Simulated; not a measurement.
# GeNH₂ (quartet): correlated methods under varied settings at distance Ge1–N2 = 5.145 Å

Aim: run GeNH₂ (quartet) at one geometry under a spread of methods and options, and see what each costs and gives.

The runs use an electronic-structure code, Gaussian basis; the settings change from run to run.

32 further runs of the same task are left out: 4 for a known fault of the program, 3 for a mislabelled method, 17 that didn't finish, 8 set aside as unsound or not needed.

### 1 The geometry

The geometry derives from a PBE0/def2-TZVP stationary point (not a proven minimum). One bond is set to the value named and the two fragments are kept rigid. No spin-orbit coupling is included. The filled d shell of Ge may be among the frozen orbitals whatever the setting's name suggests; the logs give the count.

4 atoms, charge 0, spin multiplicity 4.

Atoms are counted from 1 here; the program's logs count them from 0.

Bond lengths: Ge1–H3 1.558 Å, N2–H4 1.027 Å.

Coordinates:

```xyz
4
GeH2N
Ge   -0.1286    0.4640    2.4939
N    -0.3329   -0.1120   -2.6147
H     0.1534   -0.8987    3.1939
H     0.3081    0.5468   -3.0731
```

### 2 NEVPT2(9,6)/cc-pVDZ

Contents of in.yaml:

```yaml
crystal:
  periodic: [false, false, false]
  atoms:
    - {symbol: Ge, position_ang: [-0.128570, 0.463955, 2.493872]}
    - {symbol: N, position_ang: [-0.332912, -0.111993, -2.614704]}
    - {symbol: H, position_ang: [0.153367, -0.898748, 3.193918]}
    - {symbol: H, position_ang: [0.308114, 0.546786, -3.073086]}
basis:
  gaussian: {orbitals: cc-pVDZ}
magnetization: {spin_polarized: false, initial_magnetization: 3}
correlation: {method: sc_nevpt2, electrons: valence, active_space: {window: {electrons: 9, orbitals: 6}}}
```

Started as:

```
dft run in.yaml --threads 1 --pin off --events-out ev --progress --plain --max-ram 2393MiB
```

The program printed:

```text
Functional definition: HF
  name "HF"
  cite "Fock, Z. Phys. 61, 126 (1930) doi:10.1007/BF01340294"
  parent pbe
  exchange = exact_x
  correlation = 0
551 factors; integrals over basis functions are off by at most 1.2e-3 eV
mean field evaluation 1: about -57981.7298 eV, gradient 1.1e1 eV
mean field evaluation 2: about -57981.7430 eV, gradient 1.1e1 eV
mean field evaluation 4: about -57982.4085 eV, gradient 3.0e0 eV
mean field evaluation 8: about -57982.5366 eV, gradient 2.2e-1 eV
mean field evaluation 16: about -57982.5389 eV, gradient 2.0e-6 eV
mean field evaluation 32: about -57982.5300 eV, gradient 1.3e-1 eV
mean field -57982.53885754 eV, -2130.8190010383 hartree, gradient 6.6e-6 eV, S^2 3.750000; 4 other end points of the search recorded, 0 dependent functions left out
reference -57982.53885754 eV, -2130.8190010383 hartree; 22, 19 occupied and 29, 32 virtual orbitals, 551 factors
state -57982.53891329 eV, -2130.8190030870 hartree
state -57982.53891329 eV, -2130.8190030870 hartree; corrected -57987.42039003 eV, -2130.9983940483 hartree
WARN: 3 active orbitals are nearly empty or full. The corrections depend on them more than the energy does, and are more stable in an active space without them
Total energy: -57987.42039003 eV, -2130.9983940483 hartree
```

Wall time 5.5 s (1 thread of Arm Neoverse V1, shared host).

From the report: 20 determinants; active occupations 2.00, 2.00, 2.00, 1.00, 1.00, 1.00. The report marks this result as in doubt.

### 3 CCSD/cc-pVDZ

in.yaml: that of step 2 with these lines changed.

```diff
@@ -10,2 +10,4 @@
 magnetization: {spin_polarized: false, initial_magnetization: 3}
-correlation: {method: sc_nevpt2, electrons: valence, active_space: {window: {electrons: 9, orbitals: 6}}}
+hamiltonian: {xc: {name: PBE}}
+correlation: {method: ccsd, electrons: outside_noble_gas}
+accuracy: high
```

The command is unchanged.

The program printed, shortened:

```text
Functional definition: PBE
  name "PBE"
  cite "Perdew, Burke & Ernzerhof, Phys. Rev. Lett. 77, 3865 (1996) doi:10.1103/PhysRevLett.77.3865"
  parent pbe
[...]
932 factors; integrals over basis functions are off by at most 4.4e-9 eV
[...]
mean field -58023.47145009 eV, -2132.3232460693 hartree, gradient 1.3e-8 eV, S^2 3.750000; 5 other end points of the search recorded, 0 dependent functions left out
[...]
15 core orbitals not correlated: weight in the atoms' cores, before any rotation towards them, 0.999 or more for the frozen orbitals, at most 0.000 for the correlated occupied ones
reference -57982.06511183 eV, -2130.8015912043 hartree; 7, 4 occupied and 29, 32 virtual orbitals, 932 factors
second order -4.68666031 eV of doubles, -0.32801387 eV of singles
cycle   1  -5.77961993 eV  change   -7.7e-1 eV  update   6.1e-2
[...]
cycle  47  -6.04611367 eV  change   9.8e-12 eV  update   1.1e-9
Total energy: -57988.11122549 eV, -2131.0237817834 hartree
```

Run time: 20 s. Hardware: 1 thread of Arm Neoverse V1, shared host.

From the report: correlation -6.0461 eV; T1 0.022; largest double amplitude 0.07. The orbitals are Kohn-Sham ones, so correlation energy and T1 don't compare with those on Hartree-Fock orbitals.

### 4 CCSD(T) on UHF/def2-mTZVP

Contents of in.yaml:

```yaml
crystal:
  periodic: [false, false, false]
  atoms:
    - {symbol: Ge, position_ang: [-0.128570, 0.463955, 2.493872]}
    - {symbol: N, position_ang: [-0.332912, -0.111993, -2.614704]}
    - {symbol: H, position_ang: [0.153367, -0.898748, 3.193918]}
    - {symbol: H, position_ang: [0.308114, 0.546786, -3.073086]}
basis:
  gaussian: {orbitals: def2-mTZVP}
magnetization: {spin_polarized: true, initial_magnetization: 3}
correlation: {method: ccsd_t, electrons: outside_noble_gas}
scf: {lower_state_search: light}
output: {forces: true}
```

Same command.

The program printed, shortened:

```text
Functional definition: HF
  name "HF"
  cite "Fock, Z. Phys. 61, 126 (1930) doi:10.1007/BF01340294"
  parent pbe
[...]
565 factors; integrals over basis functions are off by at most 1.2e-3 eV
[...]
mean field -57983.88215410 eV, -2130.8683662761 hartree, gradient 1.6e-8 eV, S^2 3.776144; 16 other end points of the search recorded, 0 dependent functions left out
determinant -57983.88215410 eV, -2130.8683662761 hartree, with singles and doubles -57989.35098792 eV, -2131.0693422122 hartree
determinant -57983.86006745 eV, -2130.8675546067 hartree, with singles and doubles -57989.33095197 eV, -2131.0686059046 hartree
determinant -57981.76327416 eV, -2130.7904988748 hartree, with singles and doubles -57987.02805538 eV, -2130.9839760159 hartree
determinant -57981.76306952 eV, -2130.7904913542 hartree, with singles and doubles -57987.02855532 eV, -2130.9839943884 hartree
[...]
reference -57983.88215410 eV, -2130.8683662761 hartree; 7, 4 occupied and 39, 42 virtual orbitals, 565 factors
second order -4.41261702 eV of doubles, -0.00000000 eV of singles
cycle   1  -5.46649589 eV  change   -9.9e-7 eV  update   6.0e-6
[...]
cycle  24  -5.46649728 eV  change   -4.7e-9 eV  update   1.0e-8
perturbative correction -0.09194169 eV, -0.0033787949 hartree
[...]
the multipliers restart with 30 DIIS vectors
Total energy: -57989.44059307 eV, -2131.0726351407 hartree
Atom 0 at    -0.128570     0.463955     2.493872 Å, force    -0.156366     0.756436    -0.398719 eV/Å
Atom 1 at    -0.332912    -0.111993    -2.614704 Å, force    -0.501329    -0.518360     0.379888 eV/Å
Atom 2 at     0.153367    -0.898748     3.193918 Å, force     0.154989    -0.757470     0.384907 eV/Å
Atom 3 at     0.308114     0.546786    -3.073086 Å, force     0.502706     0.519395    -0.366076 eV/Å
Dipole moment:     0.224665     0.202840    -0.155557 e Å
```

Run time: 60 s. Hardware: 1 thread of Arm Neoverse V1, shared host.

From the report: ⟨S²⟩ of the determinant 3.776 (pure quartet: 3.75); correlation -5.5584 eV; T1 0.012; largest double amplitude 0.07.

### 5 BCCD(T) on UHF/def2-mTZVP

in.yaml: that of step 4 with these lines changed.

```diff
@@ -10,4 +10,4 @@
 magnetization: {spin_polarized: true, initial_magnetization: 3}
-correlation: {method: ccsd_t, electrons: outside_noble_gas}
-scf: {lower_state_search: light}
+correlation: {method: bccd_t, electrons: outside_noble_gas}
+scf: {lower_state_search: off}
 output: {forces: true}
```

The command is unchanged.

The program printed, shortened:

```text
Functional definition: HF
  name "HF"
  cite "Fock, Z. Phys. 61, 126 (1930) doi:10.1007/BF01340294"
  parent pbe
[...]
565 factors; integrals over basis functions are off by at most 1.2e-3 eV
[...]
mean field -57983.88215410 eV, -2130.8683662761 hartree, gradient 1.6e-8 eV, S^2 3.776144; 0 other end points of the search recorded, 0 dependent functions left out
15 core orbitals not correlated: weight in the atoms' cores, before any rotation towards them, 1.000 or more for the frozen orbitals, at most 0.000 for the correlated occupied ones
reference -57983.88215410 eV, -2130.8683662761 hartree; 7, 4 occupied and 39, 42 virtual orbitals, 565 factors
second order -4.41261702 eV of doubles, -0.00000000 eV of singles
cycle   1  -5.15324478 eV  change   -7.4e-1 eV  update   6.6e-2
[...]
cycle  38  -5.46137400 eV  change   -2.0e-9 eV  update   1.0e-8
perturbative correction -0.09635710 eV, -0.0035410582 hartree
[...]
the multipliers restart with 30 DIIS vectors
Total energy: -57989.43988519 eV, -2131.0726091268 hartree
Atom 0 at    -0.128570     0.463955     2.493872 Å, force    -0.156322     0.756226    -0.398616 eV/Å
Atom 1 at    -0.332912    -0.111993    -2.614704 Å, force    -0.500670    -0.517686     0.379429 eV/Å
Atom 2 at     0.153367    -0.898748     3.193918 Å, force     0.154944    -0.757262     0.384799 eV/Å
Atom 3 at     0.308114     0.546786    -3.073086 Å, force     0.502048     0.518721    -0.365612 eV/Å
Dipole moment:     0.224685     0.202847    -0.155570 e Å
Checks for a lower state left out: starts, cluster_reference, orbital_swaps, neighbouring_geometries, increment
```

Run time: 60 s. Hardware: 1 thread of Arm Neoverse V1, shared host; peak memory 0.32 GiB.

From the report: ⟨S²⟩ of the determinant 3.776 (pure quartet: 3.75); correlation -5.5577 eV; largest double amplitude 0.07.

### 6 CASSCF(3,8)/def2-SVP

Contents of in.yaml:

```yaml
crystal:
  periodic: [false, false, false]
  atoms:
    - {symbol: Ge, position_ang: [-0.128570, 0.463955, 2.493872]}
    - {symbol: N, position_ang: [-0.332912, -0.111993, -2.614704]}
    - {symbol: H, position_ang: [0.153367, -0.898748, 3.193918]}
    - {symbol: H, position_ang: [0.308114, 0.546786, -3.073086]}
basis:
  gaussian: {orbitals: def2-SVP}
magnetization: {spin_polarized: false, initial_magnetization: 3}
correlation: {active_space: {window: {electrons: 3, orbitals: 8}}}
scf: {lower_state_search: light}
output: {forces: true}
```

The command is unchanged.

The program printed, shortened:

```text
Functional definition: HF
  name "HF"
  cite "Fock, Z. Phys. 61, 126 (1930) doi:10.1007/BF01340294"
  parent pbe
[...]
562 factors; integrals over basis functions are off by at most 1.3e-3 eV
[...]
mean field -57974.78647367 eV, -2130.5341061858 hartree, gradient 1.4e-6 eV, S^2 3.750000; 4 other end points of the search recorded, 0 dependent functions left out
reference -57974.78647367 eV, -2130.5341061858 hartree; 22, 19 occupied and 34, 37 virtual orbitals, 562 factors
state -57974.97649706 eV, -2130.5410894164 hartree
[...]
Total energy: -57974.97649706 eV, -2130.5410894164 hartree
Atom 0 at    -0.128570     0.463955     2.493872 Å, force    -0.082721     0.403214    -0.216205 eV/Å
Atom 1 at    -0.332912    -0.111993    -2.614704 Å, force     0.062868     0.059907    -0.022063 eV/Å
Atom 2 at     0.153367    -0.898748     3.193918 Å, force     0.081215    -0.403982     0.202047 eV/Å
Atom 3 at     0.308114     0.546786    -3.073086 Å, force    -0.061362    -0.059138     0.036221 eV/Å
Dipole moment:     0.228707     0.182673    -0.147070 e Å
```

Wall time 33 s (1 thread of Arm Neoverse V1, shared host).

From the report: 56 determinants; active occupations 1.00, 1.00, 1.00, 0.00, 0.00, 0.00, 0.00, 0.00.

### 7 All runs side by side

Where basis and cores are those of an earlier UCCSDT(Q)/cc-pVDZ run (-57988.5043 eV), and the state is the same kind, the miss against it is given. † marks a result that the program doubts.

| level | correlated | functions | energy (eV) | from UCCSDT(Q) (meV) | time |
| --- | --- | --- | --- | --- | --- |
| NEVPT2(9,6)/cc-pVDZ † | valence | 51 | -57987.4204 |  | 5.5 s |
| CCSD/cc-pVDZ (on PBE orbitals) | outside noble gas | 51 | -57988.1112 | 393.1 | 20 s |
| CCSD(T) on UHF/def2-mTZVP | outside noble gas | 61 | -57989.4406 |  | 60 s |
| BCCD(T) on UHF/def2-mTZVP | outside noble gas | 61 | -57989.4399 |  | 60 s |
| CASSCF(3,8)/def2-SVP |  | 56 | -57974.9765 |  | 33 s |

### 8 Results

| quantity | value |
| --- | --- |
| runs | 5 |
| quickest | NEVPT2(9,6)/cc-pVDZ †, 5.5 s |
| slowest | BCCD(T) on UHF/def2-mTZVP, 60 s |

Total energies in different bases, with other cores or another treatment of relativity can't be set against each other. BCCD(T) on UHF/def2-mTZVP took 11 times as long as NEVPT2(9,6)/cc-pVDZ †; the jobs differ in more than the method. Cores frozen from Kohn-Sham orbitals shift the total energy.
